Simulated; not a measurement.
**Molecular dynamics of Li3V3Cr3W2O16**

Input:

```yaml
accuracy: low
crystal:
  lattice:
    - [5.290636, -3.051296, 0.0]
    - [5.290636, 3.051296, 0.0]
    - [-0.015457, 0.0, 9.910496]
  atoms:
    - { symbol: Li, position: [0.30721008, 0.35301476, 0.09338867] }
    - { symbol: Li, position: [1.00004791, 0.99911293, 0.00565319] }
    - { symbol: Li, position: [0.92655844, 1.07190614, 0.55856254] }
    - { symbol: V, position: [0.09080489, 0.29922015, 0.76207897], spin: 1.5 }
    - { symbol: V, position: [0.80972322, 0.3384522, 0.29890655], spin: 1.5 }
    - { symbol: V, position: [0.33305547, 0.80822963, 0.28983807], spin: 1.5 }
    - { symbol: Cr, position: [0.64402346, 0.16421247, 0.78428316], spin: 1.5 }
    - { symbol: Cr, position: [0.21693723, 0.68176313, 0.7833403], spin: 1.5 }
    - { symbol: Cr, position: [0.82909454, 0.82421718, 0.31648663], spin: 1.5 }
    - { symbol: W, position: [0.35198206, 0.32555003, 0.51791466] }
    - { symbol: W, position: [0.6606705, 0.6869873, 0.01046217] }
    - { symbol: O, position: [0.67299734, 0.14176767, 0.42791608] }
    - { symbol: O, position: [0.50551612, 0.42680647, 0.66978117] }
    - { symbol: O, position: [0.33251151, 0.33472545, 0.86643835] }
    - { symbol: O, position: [0.01496109, 0.03405317, 0.73393725] }
    - { symbol: O, position: [0.00545168, 0.0173787, 0.21882822] }
    - { symbol: O, position: [0.17072613, 0.64744987, 0.41184689] }
    - { symbol: O, position: [0.49154214, 0.04366775, 0.66056867] }
    - { symbol: O, position: [0.04614062, 0.54989141, 0.66342766] }
    - { symbol: O, position: [0.79680658, 0.8602728, 0.91300884] }
    - { symbol: O, position: [0.15174349, 0.17882141, 0.44071078] }
    - { symbol: O, position: [0.93197388, 0.52288282, 0.18593972] }
    - { symbol: O, position: [0.52855836, 0.93378686, 0.14820255] }
    - { symbol: O, position: [0.61816613, 0.69338606, 0.37994395] }
    - { symbol: O, position: [0.85055866, 0.34868823, 0.92864292] }
    - { symbol: O, position: [0.50622816, 0.51530457, 0.15454704] }
    - { symbol: O, position: [0.38430851, 0.77752878, 0.93133715] }
magnetization:
  spin_polarized: true
basis:
  ecutwfc: 420.0
kpoints:
  mp_grid: { grid: [2, 2, 1] }
hamiltonian:
  xc: pbe
scf:
  occupations: { method: fermi_dirac, width: 0.05 }
  lower_state_search: "off"
md:
  timestep: 1
  n_steps: 120
  ensemble: nvt_langevin
  temperature: 1950.0
  initial_velocities: maxwell_boltzmann
  seed: 517301
  friction: 0.02
```

Run as:

```bash
$ dft run input.yaml --threads 2 --pin off --max-ram 5120MiB --backend cpu --events-out ev --progress --plain --runs-dir out
```

It goes on from the last frame of an earlier run, with new velocities.

Output, in part (step lines):

```
md step     0: t =     0.00 fs  T =  1877.8 K  F+E_penalty+E_count = -49345.14970869 eV  E_kin = 6.553482 eV  (35 SCF iters)
md step     1: t =     1.00 fs  T =  1904.8 K  F+E_penalty+E_count = -49345.12790491 eV  E_kin = 6.647948 eV  (19 SCF iters)
md step     2: t =     2.00 fs  T =  1853.2 K  F+E_penalty+E_count = -49345.05457445 eV  E_kin = 6.467536 eV  (18 SCF iters)
md step     3: t =     3.00 fs  T =  1679.7 K  F+E_penalty+E_count = -49344.95223977 eV  E_kin = 5.862116 eV  (18 SCF iters)
md step     4: t =     4.00 fs  T =  1537.4 K  F+E_penalty+E_count = -49344.83894703 eV  E_kin = 5.365498 eV  (18 SCF iters)
md step     5: t =     5.00 fs  T =  1484.7 K  F+E_penalty+E_count = -49344.72140402 eV  E_kin = 5.181654 eV  (19 SCF iters)
md step     6: t =     6.00 fs  T =  1589.0 K  F+E_penalty+E_count = -49344.60698537 eV  E_kin = 5.545736 eV  (19 SCF iters)
md step     7: t =     7.00 fs  T =  1613.5 K  F+E_penalty+E_count = -49344.48083852 eV  E_kin = 5.631145 eV  (18 SCF iters)
[... lines left out ...]
md step   120: t =   120.00 fs  T =  1690.6 K  F+E_penalty+E_count = -49342.31948758 eV  E_kin = 5.900212 eV  (20 SCF iters)
```

The steps, from the saved trajectory:

```json
{"time (fs)": "0", "T (K)": "1878", "potential energy less start (eV)": "0.000"}
{"time (fs)": "4", "T (K)": "1537", "potential energy less start (eV)": "0.311"}
{"time (fs)": "8", "T (K)": "1625", "potential energy less start (eV)": "0.855"}
{"time (fs)": "12", "T (K)": "1250", "potential energy less start (eV)": "1.748"}
{"time (fs)": "16", "T (K)": "1270", "potential energy less start (eV)": "2.318"}
{"time (fs)": "20", "T (K)": "1322", "potential energy less start (eV)": "2.406"}
{"time (fs)": "24", "T (K)": "1222", "potential energy less start (eV)": "2.181"}
{"time (fs)": "28", "T (K)": "1291", "potential energy less start (eV)": "1.673"}
{"time (fs)": "32", "T (K)": "1747", "potential energy less start (eV)": "1.424"}
{"time (fs)": "36", "T (K)": "1768", "potential energy less start (eV)": "1.442"}
{"time (fs)": "40", "T (K)": "1567", "potential energy less start (eV)": "1.666"}
{"time (fs)": "44", "T (K)": "1687", "potential energy less start (eV)": "1.863"}
{"time (fs)": "48", "T (K)": "1977", "potential energy less start (eV)": "2.020"}
{"time (fs)": "52", "T (K)": "2010", "potential energy less start (eV)": "2.305"}
{"time (fs)": "56", "T (K)": "1925", "potential energy less start (eV)": "2.620"}
{"time (fs)": "60", "T (K)": "1718", "potential energy less start (eV)": "3.063"}
{"time (fs)": "64", "T (K)": "1415", "potential energy less start (eV)": "3.449"}
{"time (fs)": "68", "T (K)": "1428", "potential energy less start (eV)": "3.528"}
{"time (fs)": "72", "T (K)": "1843", "potential energy less start (eV)": "3.044"}
{"time (fs)": "76", "T (K)": "1901", "potential energy less start (eV)": "2.712"}
{"time (fs)": "80", "T (K)": "1961", "potential energy less start (eV)": "2.588"}
{"time (fs)": "84", "T (K)": "1893", "potential energy less start (eV)": "2.621"}
{"time (fs)": "88", "T (K)": "2044", "potential energy less start (eV)": "2.793"}
{"time (fs)": "92", "T (K)": "1925", "potential energy less start (eV)": "2.882"}
{"time (fs)": "96", "T (K)": "1865", "potential energy less start (eV)": "2.878"}
{"time (fs)": "100", "T (K)": "1715", "potential energy less start (eV)": "2.959"}
{"time (fs)": "104", "T (K)": "1623", "potential energy less start (eV)": "3.215"}
{"time (fs)": "108", "T (K)": "1417", "potential energy less start (eV)": "3.383"}
{"time (fs)": "112", "T (K)": "1653", "potential energy less start (eV)": "3.158"}
{"time (fs)": "116", "T (K)": "1692", "potential energy less start (eV)": "2.937"}
{"time (fs)": "120", "T (K)": "1691", "potential energy less start (eV)": "2.830"}
```

All steps were run. The mean temperature of the second half is 11 % below the set value. A run of 0.12 ps of so small a system gives no equilibrium averages. No Hubbard correction was used and the magnetic state wasn't searched. Limits of this set-up: coarse k mesh, a small cell, in which the defect meets its images, a typed lattice constant that wasn't relaxed here, low accuracy level.

Mean squared displacements from the first frame to the last, about the centre of mass: Li 0.54 Å², V 0.06 Å², Cr 0.16 Å², W 0.07 Å², O 0.12 Å².

Last frame:

```xyz
27
Lattice="5.2906 -3.0513 0.0000 5.2906 3.0513 0.0000 -0.0155 0.0000 9.9105" Properties=species:S:1:pos:R:3
Li 3.671 -0.502 1.809
Li 10.977 -0.606 0.526
Li 10.759 0.356 5.579
V 2.228 0.412 7.688
V 6.083 -1.395 2.826
V 6.284 1.548 3.086
Cr 4.454 -1.270 7.916
Cr 5.341 1.204 7.479
Cr 8.680 -0.156 3.117
W 3.453 -0.073 5.078
W 7.364 -0.210 0.178
O 4.159 -1.394 4.043
O 5.311 0.042 6.183
O 3.826 0.093 8.835
O 0.276 -0.052 7.220
O -0.231 0.261 2.212
O 4.393 1.367 4.303
O 3.079 -0.998 6.643
O 2.919 1.444 6.776
O 8.945 0.235 9.362
O 1.728 -0.014 4.215
O 7.894 -1.383 1.642
O 7.666 1.373 1.675
O 7.177 0.045 3.929
O 6.510 -1.794 9.132
O 5.690 -0.047 1.611
O 6.216 0.954 9.251
```

Time of the run: 34 min on 2 threads of Arm Neoverse V2, on a shared host, peak memory 1.1 GiB.
